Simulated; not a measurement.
# TiAl: a line through a two-coordinate scan, part 2 of 2

One line of a two-coordinate grid on TiAl (P4/mmm, No. 123; 2 atoms in the cell): strain +e along z and -e/2 along x and y is varied, at amplitude of mode 6 (311 cm⁻¹) = 0.000 Å.

DFT PBEsol, scalar-relativistic, plane waves, PAW. The steps go on from the part before.

### 7 Grid point (0.000 Å, 4.67 %)

File input.yaml:

```yaml
crystal:
  lattice:
    - [2.7294848141, 0.0, 0.0]
    - [0.0, 2.7294848141, 0.0]
    - [0.0, 0.0, 4.2269654892]
  atoms:
    - { symbol: Ti, position: [0.0, 0.0, 0.0] }
    - { symbol: Al, position: [0.5, 0.5, 0.5] }
basis:
  ecutwfc: 520.0
kpoints:
  mp_grid: { grid: [16, 16, 12] }
hamiltonian:
  xc: pbesol
  pseudopotentials: { kind: paw, paw: { folder: soft_1 } }
scf:
  occupations: { method: gaussian, width: 0.15 }
output:
  forces: true
  stress: true
  eigenvalues: true
```

Launch:

```sh
$ dft run input.yaml --threads 1 --pin off --max-ram 2048MiB --backend cpu --events-out ev --progress --plain --runs-dir out
```

Standard output:

```text
Warning: <dir> the record states the generating functional pbe (its physics header spells it `PBE`), which answers neither for hamiltonian.xc's functional nor for the pbesol family's — results may be inconsistent (PPs are generated against a specific XC)
Warning: <dir> the record states the generating functional pbe (its physics header spells it `PBE`), which answers neither for hamiltonian.xc's functional nor for the pbesol family's — results may be inconsistent (PPs are generated against a specific XC)
Warning: RAYON_NUM_THREADS=1 ignored (pool sized by the plan → 1); use --threads N
Engine: dft, aarch64-unknown-linux-gnu
Pseudopotentials: kind: paw
Pseudopotential: Ti, paw, valence charge 12, recommended cutoff 420 eV (normal), <dir>
Pseudopotential: Al, paw, valence charge 3, recommended cutoff 420 eV (normal), <dir>
Functional definition: PBEsol
  exchange = pbesol_x
  correlation = pbesol_c
Crystal: 2 atoms, lattice volume = 31.491 Å³
Basis set: ecut = 520 eV, 847 PW (Γ), exchange–correlation on 48×48×64 points (8 copies of the dense FFT grid, shifted against one another)
Bands: 12, of which v1, the nominal top of the filled ones, is band 8 counted from 1 (7 counted from 0)
Symmetry: 16 space group operations
Space group: P4/mmm (ITA 123), of the structure as read, at distance tolerance 3.2e-5 Å
k-points: 315 of 3072
Non-local potential: Ti, projectors of the file, l = 0: 3, l = 1: 2, l = 2: 3, l = 3: 1
Non-local potential: Al, projectors of the file, l = 0: 2, l = 1: 2, l = 2: 1
PAW form: soft (Blöchl's): semilocal exchange-correlation on the pseudo side does not see the compensation charge
PAW frozen core: Ti, regenerated for the run's functional, and the local potential with it (the file was generated under x = pbe(κ = 0.804, μ = 0.2195149727645171), c = pbe(β = 0.06672455060314922))
PAW frozen core: Al, regenerated for the run's functional, and the local potential with it (the file was generated under x = pbe(κ = 0.804, μ = 0.2195149727645171), c = pbe(β = 0.06672455060314922))
PAW one-centre angular grid: Ti, 590 points (default); XC on 64 Gauss nodes
PAW one-centre angular grid: Al, 110 points (default); XC on 64 Gauss nodes
Initial density: superposition of atomic densities (chi_scale 0.1, normalization cell, long waves kept (reshape's long-wave potential 0.00 eV rms))
Initial wavefunctions: pseudopotential atomic-orbital guess
Functional: x = pbesol(κ = 0.804, μ = 0.12345679012345678), c = pbesol(β = 0.046)
SCF iter   1: F=—  HF=-2999.531032 eV  |F-HF|=—  |Δ(HF+E_count)|=         —  Δρ=4.42e-2  dr2=6.52e-1  ethr=3.10e-3  ⟨swp⟩=4.8  Hψ=18796  notcnv=0
preconditioner: auto → none  [metal: Δε(μ)=0.006 eV  Ē_g=5.613 eV  σ=0.150 eV  W_gap=0.02  n_scr=6 (ndim 8)  ℏωp=17.5 eV  f_vac=0.000  D(μ)=1.73/eV (n_scr^D=16)  sad-step TF]
SCF iter   2: F=—  HF=-2999.358017 eV  |F-HF|=—  |Δ(HF+E_count)|=   1.73e-1  Δρ=2.31e-2  dr2=2.63e-1  ethr=3.10e-3  ⟨swp⟩=2.0  Hψ=7591  notcnv=0  defer=31
SCF iter   3: F=—  HF=-2999.256487 eV  |F-HF|=—  |Δ(HF+E_count)|=   1.02e-1  Δρ=4.99e-3  dr2=1.63e-2  ethr=1.75e-3  ⟨swp⟩=2.0  Hψ=6217  notcnv=0  defer=31
SCF iter   4: F=—  HF=-2999.251860 eV  |F-HF|=—  |Δ(HF+E_count)|=   4.63e-3  Δρ=1.09e-3  dr2=3.79e-4  ethr=1.09e-4  ⟨swp⟩=2.2  Hψ=7083  notcnv=0  defer=23
SCF iter   5: F=—  HF=-2999.251744 eV  |F-HF|=—  |Δ(HF+E_count)|=   1.16e-4  Δρ=1.62e-4  dr2=5.60e-6  ethr=2.52e-6  ⟨swp⟩=2.4  Hψ=4867  notcnv=0  defer=23
SCF iter   6: F=—  HF=-2999.251726 eV  |F-HF|=—  |Δ(HF+E_count)|=   1.78e-5  Δρ=2.51e-5  dr2=1.29e-7  ethr=3.73e-8  ⟨swp⟩=2.3  Hψ=5300  notcnv=0  defer=23
SCF iter   7: F=-2999.251726 eV  HF=-2999.251726 eV  |F-HF|=8.14e-11  |Δ(HF+E_count)|=   4.01e-8  Δρ=1.95e-6  dr2=4.04e-10  ethr=6.67e-10  ⟨swp⟩=5.1  Hψ=15801  notcnv=0
SCF 1 converged in 7 iterations: F = -2999.251726 eV  dr2 = 4.04e-10
SCF converged after 7 iterations
Free energy (F): -2999.251726 eV
Harris-Foulkes:  -2999.251726 eV  (|F-HF|=8.14e-11)
Internal energy: -2999.230360 eV  (E = F + TS)
E sigma→0 (E₀):  -2999.241043 eV
Entropy (-TS):   -0.021367 eV (-10.683 meV/atom)
Fermi energy:    11.236206 eV
--- Per-component energies (eV) ---
  E_band       = -159.126930
  E_kinetic    = 305.583534
  E_local      = -1147.344186  (includes V_loc(G=0)·N_el)
  E_nonlocal   = 73.152996
  E_hartree    = 481.257717
  E_xc         = -153.456137
  E_vxc        = -175.371779  (∫ρ·V_xc dr)
  E_paw        = -1474.605527  (= ΣΔE_a)
  E_vpaw       = -177.662732  (= ΣTr[D̂ρ^β])
  E_aug_tail   = -0.000026  (compensation charges beyond the density's cutoff)
  E_ewald      = -1083.977254
  E_core_change = 0.158524  (= ΣΔE_core)
  E_smearing   = -0.021367  (= −TS)
  E_closure    = -0.000000  (closes the sum)
  Σ components = -2999.251726   (vs F -2999.251726, Δ=0.00e0)
--- Forces (eV/Å), atoms counted from 1 ---
  atom   1  Ti    -0.00000000     0.00000000     0.00000000
  atom   2  Al     0.00000000     0.00000000     0.00000000
  max |Σ_I F_I| component: 3.85e-31 eV/Å
--- Stress (GPa, compression-positive) ---
        2.457178       0.000000       0.000000
        0.000000       2.457178       0.000000
        0.000000       0.000000      -4.321917
  P = ⅓ Tr σ = 0.1975 GPa (1.975 kbar)
--- Band table (eV; the first three rows and the last of 315) ---
  k-point 0: bands = ["-45.0408", "-21.5430", "-21.0248", "-21.0248", "1.9927", "9.0995", "10.1874", "10.3276", "13.6613", "13.6613", "14.9004", "16.7998"]
  k-point 1: bands = ["-45.0408", "-21.5439", "-21.0248", "-21.0248", "2.0505", "8.7407", "10.3349", "10.4251", "13.6438", "13.6438", "14.9009", "16.9776"]
  k-point 2: bands = ["-45.0407", "-21.5462", "-21.0247", "-21.0247", "2.2197", "8.0499", "10.3549", "10.7832", "13.5969", "13.5969", "14.9022", "17.4698"]
  k-point 314: bands = ["-44.8699", "-21.5789", "-21.5789", "-21.3925", "8.6133", "9.1215", "9.1215", "13.3804", "13.4984", "13.9135", "15.7909", "15.7909"]
```

Wall time 15 s (1 thread of Arm Neoverse N1, shared host); peak memory 0.42 GiB.

That is 31 meV from the zero.

### 8 The run at (0.000 Å, 7.00 %)

input.yaml, as its differences from that of step 7:

```diff
@@ -2,5 +2,5 @@
   lattice:
-    - [2.7294848141, 0.0, 0.0]
-    - [0.0, 2.7294848141, 0.0]
-    - [0.0, 0.0, 4.2269654892]
+    - [2.6969260694, 0.0, 0.0]
+    - [0.0, 2.6969260694, 0.0]
+    - [0.0, 0.0, 4.3210595905]
   atoms:
@@ -21 +21,5 @@
   eigenvalues: true
+  write_density: true
+  write_potential: true
+  elf: true
+  volumetric_format: npy
```

Launch:

```sh
$ dft run input.yaml --threads 1 --pin off --max-ram 2048MiB --backend cpu --events-out ev --progress --plain --runs-dir out
```

Standard output:

```text
Warning: <dir> the record states the generating functional pbe (its physics header spells it `PBE`), which answers neither for hamiltonian.xc's functional nor for the pbesol family's — results may be inconsistent (PPs are generated against a specific XC)
Warning: <dir> the record states the generating functional pbe (its physics header spells it `PBE`), which answers neither for hamiltonian.xc's functional nor for the pbesol family's — results may be inconsistent (PPs are generated against a specific XC)
Warning: RAYON_NUM_THREADS=1 ignored (pool sized by the plan → 1); use --threads N
[... 7 set-up lines as earlier in the session ...]
Crystal: 2 atoms, lattice volume = 31.429 Å³
Basis set: ecut = 520 eV, 825 PW (Γ), exchange–correlation on 48×48×72 points (8 copies of the dense FFT grid, shifted against one another)
Bands: 12, of which v1, the nominal top of the filled ones, is band 8 counted from 1 (7 counted from 0)
[... 2 set-up lines as earlier in the session ...]
k-points: 315 of 3072
[... 10 set-up lines as earlier in the session ...]
SCF iter   1: F=—  HF=-2999.503137 eV  |F-HF|=—  |Δ(HF+E_count)|=         —  Δρ=4.34e-2  dr2=6.89e-1  ethr=3.10e-3  ⟨swp⟩=4.8  Hψ=18805  notcnv=0
preconditioner: auto → none  [metal: Δε(μ)=0.010 eV  Ē_g=5.607 eV  σ=0.150 eV  W_gap=0.04  n_scr=6 (ndim 8)  ℏωp=17.5 eV  f_vac=0.000  D(μ)=1.63/eV (n_scr^D=16)  sad-step TF]
SCF iter   2: F=—  HF=-2999.329645 eV  |F-HF|=—  |Δ(HF+E_count)|=   1.73e-1  Δρ=2.30e-2  dr2=3.13e-1  ethr=3.10e-3  ⟨swp⟩=2.0  Hψ=7583  notcnv=0  defer=31
SCF iter   3: F=—  HF=-2999.221403 eV  |F-HF|=—  |Δ(HF+E_count)|=   1.08e-1  Δρ=5.96e-3  dr2=2.80e-2  ethr=2.08e-3  ⟨swp⟩=2.0  Hψ=6278  notcnv=0  defer=31
SCF iter   4: F=—  HF=-2999.214155 eV  |F-HF|=—  |Δ(HF+E_count)|=   7.25e-3  Δρ=1.23e-3  dr2=4.49e-4  ethr=1.87e-4  ⟨swp⟩=2.0  Hψ=6943  notcnv=0  defer=22
SCF iter   5: F=—  HF=-2999.214013 eV  |F-HF|=—  |Δ(HF+E_count)|=   1.43e-4  Δρ=1.83e-4  dr2=7.01e-6  ethr=2.99e-6  ⟨swp⟩=2.3  Hψ=4835  notcnv=0  defer=22
SCF iter   6: F=—  HF=-2999.214013 eV  |F-HF|=—  |Δ(HF+E_count)|=   6.13e-8  Δρ=2.78e-5  dr2=1.97e-7  ethr=4.67e-8  ⟨swp⟩=2.7  Hψ=5890  notcnv=0  defer=22
SCF iter   7: F=-2999.214013 eV  HF=-2999.214013 eV  |F-HF|=1.64e-11  |Δ(HF+E_count)|=   4.57e-8  Δρ=2.15e-6  dr2=5.99e-10  ethr=6.67e-10  ⟨swp⟩=7.7  Hψ=21610  notcnv=0
SCF 1 converged in 7 iterations: F = -2999.214013 eV  dr2 = 5.99e-10
SCF converged after 7 iterations
Free energy (F): -2999.214013 eV
Harris-Foulkes:  -2999.214013 eV  (|F-HF|=1.64e-11)
Internal energy: -2999.191876 eV  (E = F + TS)
E sigma→0 (E₀):  -2999.202944 eV
Entropy (-TS):   -0.022137 eV (-11.069 meV/atom)
Fermi energy:    11.282977 eV
--- Per-component energies (eV) ---
  E_band       = -158.372443
  E_kinetic    = 305.831245
  E_local      = -1160.274943  (includes V_loc(G=0)·N_el)
  E_nonlocal   = 73.245270
  E_hartree    = 488.032119
  E_xc         = -153.500212
  E_vxc        = -175.431521  (∫ρ·V_xc dr)
  E_paw        = -1474.686402  (= ΣΔE_a)
  E_vpaw       = -177.806093  (= ΣTr[D̂ρ^β])
  E_aug_tail   = -0.000025  (compensation charges beyond the density's cutoff)
  E_ewald      = -1077.997452
  E_core_change = 0.158524  (= ΣΔE_core)
  E_smearing   = -0.022137  (= −TS)
  E_closure    = 0.000000  (closes the sum)
  Σ components = -2999.214013   (vs F -2999.214013, Δ=0.00e0)
--- Forces (eV/Å), atoms counted from 1 ---
  atom   1  Ti     0.00000000    -0.00000000     0.00000000
  atom   2  Al    -0.00000000     0.00000000     0.00000000
  max |Σ_I F_I| component: 9.24e-32 eV/Å
--- Stress (GPa, compression-positive) ---
        3.852148       0.000000       0.000000
        0.000000       3.852148       0.000000
        0.000000       0.000000      -6.214487
  P = ⅓ Tr σ = 0.4966 GPa (4.966 kbar)
--- Band table (eV; the first three rows and the last of 315) ---
  k-point 0: bands = ["-44.9816", "-21.4740", "-20.9319", "-20.9319", "1.9678", "9.0391", "9.9036", "10.3403", "13.8101", "13.8101", "15.0735", "16.4435"]
  k-point 1: bands = ["-44.9816", "-21.4747", "-20.9319", "-20.9319", "2.0221", "8.6408", "10.1918", "10.3462", "13.7961", "13.7961", "15.0738", "16.6078"]
  k-point 2: bands = ["-44.9815", "-21.4766", "-20.9319", "-20.9319", "2.1805", "7.9399", "10.3622", "10.5878", "13.7584", "13.7584", "15.0748", "17.0674"]
  k-point 314: bands = ["-44.7869", "-21.5444", "-21.5444", "-21.3035", "8.6380", "9.2646", "9.2646", "13.4214", "13.7046", "13.9384", "15.8113", "15.8113"]
```

Wall time 22 s (1 thread of Arm Neoverse N1, shared host); peak memory 0.41 GiB.

Density in a lattice plane of the grid's cell (edges 2.70 and 4.32 Å, at 0.000 of the third edge), which holds Ti.

Values in e/Å³, 12 rows by 8 columns:
```
 8.15  5.31  1.53  0.36  0.24  0.36  1.53  5.31
 1.92  1.20  0.45  0.24  0.21  0.24  0.45  1.20
 0.27  0.24  0.20  0.20  0.20  0.20  0.20  0.24
 0.15  0.16  0.18  0.20  0.22  0.20  0.18  0.16
 0.14  0.15  0.18  0.22  0.23  0.22  0.18  0.15
 0.14  0.15  0.19  0.22  0.24  0.22  0.19  0.15
 0.14  0.15  0.18  0.22  0.23  0.22  0.18  0.15
 0.15  0.16  0.18  0.20  0.22  0.20  0.18  0.16
 0.27  0.24  0.20  0.20  0.20  0.20  0.20  0.24
 1.92  1.20  0.45  0.24  0.21  0.24  0.45  1.20
 8.15  5.31  1.53  0.36  0.24  0.36  1.53  5.31
12.21  8.62  2.66  0.47  0.26  0.47  2.66  8.62
```
Columns run along the first of these edges and rows up along the second, over one cell in 8 and 12 even steps from the bottom left corner. Atoms in the plane (fractional): Ti at (0.00, 0.00).

ELF in the same plane.

Values, 12 rows by 8 columns:
```
0.73 0.74 0.52 0.21 0.31 0.21 0.52 0.74
0.56 0.42 0.19 0.23 0.42 0.23 0.19 0.42
0.11 0.10 0.19 0.43 0.57 0.43 0.19 0.10
0.19 0.25 0.42 0.60 0.66 0.60 0.42 0.25
0.34 0.40 0.53 0.64 0.69 0.64 0.53 0.40
0.37 0.42 0.54 0.65 0.70 0.65 0.54 0.42
0.34 0.40 0.53 0.64 0.69 0.64 0.53 0.40
0.19 0.25 0.42 0.60 0.66 0.60 0.42 0.25
0.11 0.10 0.19 0.43 0.57 0.43 0.19 0.10
0.56 0.42 0.19 0.23 0.42 0.23 0.19 0.42
0.73 0.74 0.52 0.21 0.31 0.21 0.52 0.74
0.54 0.71 0.66 0.27 0.28 0.27 0.66 0.71
```
Columns run along the first of these edges and rows up along the second, over one cell in 8 and 12 even steps from the bottom left corner. Atoms in the plane (fractional): Ti at (0.00, 0.00).

Both are smooth fields of the valence electrons: close to the nuclei they are not physical.

The highest ELF values outside the cores: 0.77 beside Al, off the lines to its neighbours, 1.2 Å from Al; 0.70 on the Al–Al line, 1.3 Å from Al.

That is 69 meV from the zero.

### 9 What came out

What follows sums up all 2 parts.

| strain +e along z and -e/2 along x and y (%) | step | energy (meV) | slope (meV per %) | pressure (GPa) |
| --- | --- | --- | --- | --- |
| −7.00 | 3 | 50 | −13.5 | 0.26 |
| −4.67 | 4 | 23 | −9.4 | 0.07 |
| −2.33 | 5 | 6 | −5.2 | 0.02 |
| 0.00 | – | 0 | 0.2 | 0.01 |
| 2.33 | 6 | 8 | 6.6 | 0.05 |
| 4.67 | 7 | 31 | 13.1 | 0.20 |
| 7.00 | 8 | 69 | 19.2 | 0.50 |

Energies count from the relaxed high-symmetry cell. Rows without a step come from runs not printed here or follow by symmetry. Slopes come from the forces (and the stress, where the cell changes), not from differences of energies.

In words: Along the line the energy is lowest at 0.00 %, 0 meV from the zero. Energies and slopes round the minimum, fitted together, put the minimum at −0.082 %, with a curvature of about 2.6 meV per %². The well is lopsided: two grid steps out, the energy rises by 23 meV towards smaller values and 31 meV towards larger ones. The highest point computed, at 7.00 %, lies 69 meV above the lowest. This is one cut through a surface in two coordinates; it holds the lowest point sampled, which need not be a minimum.
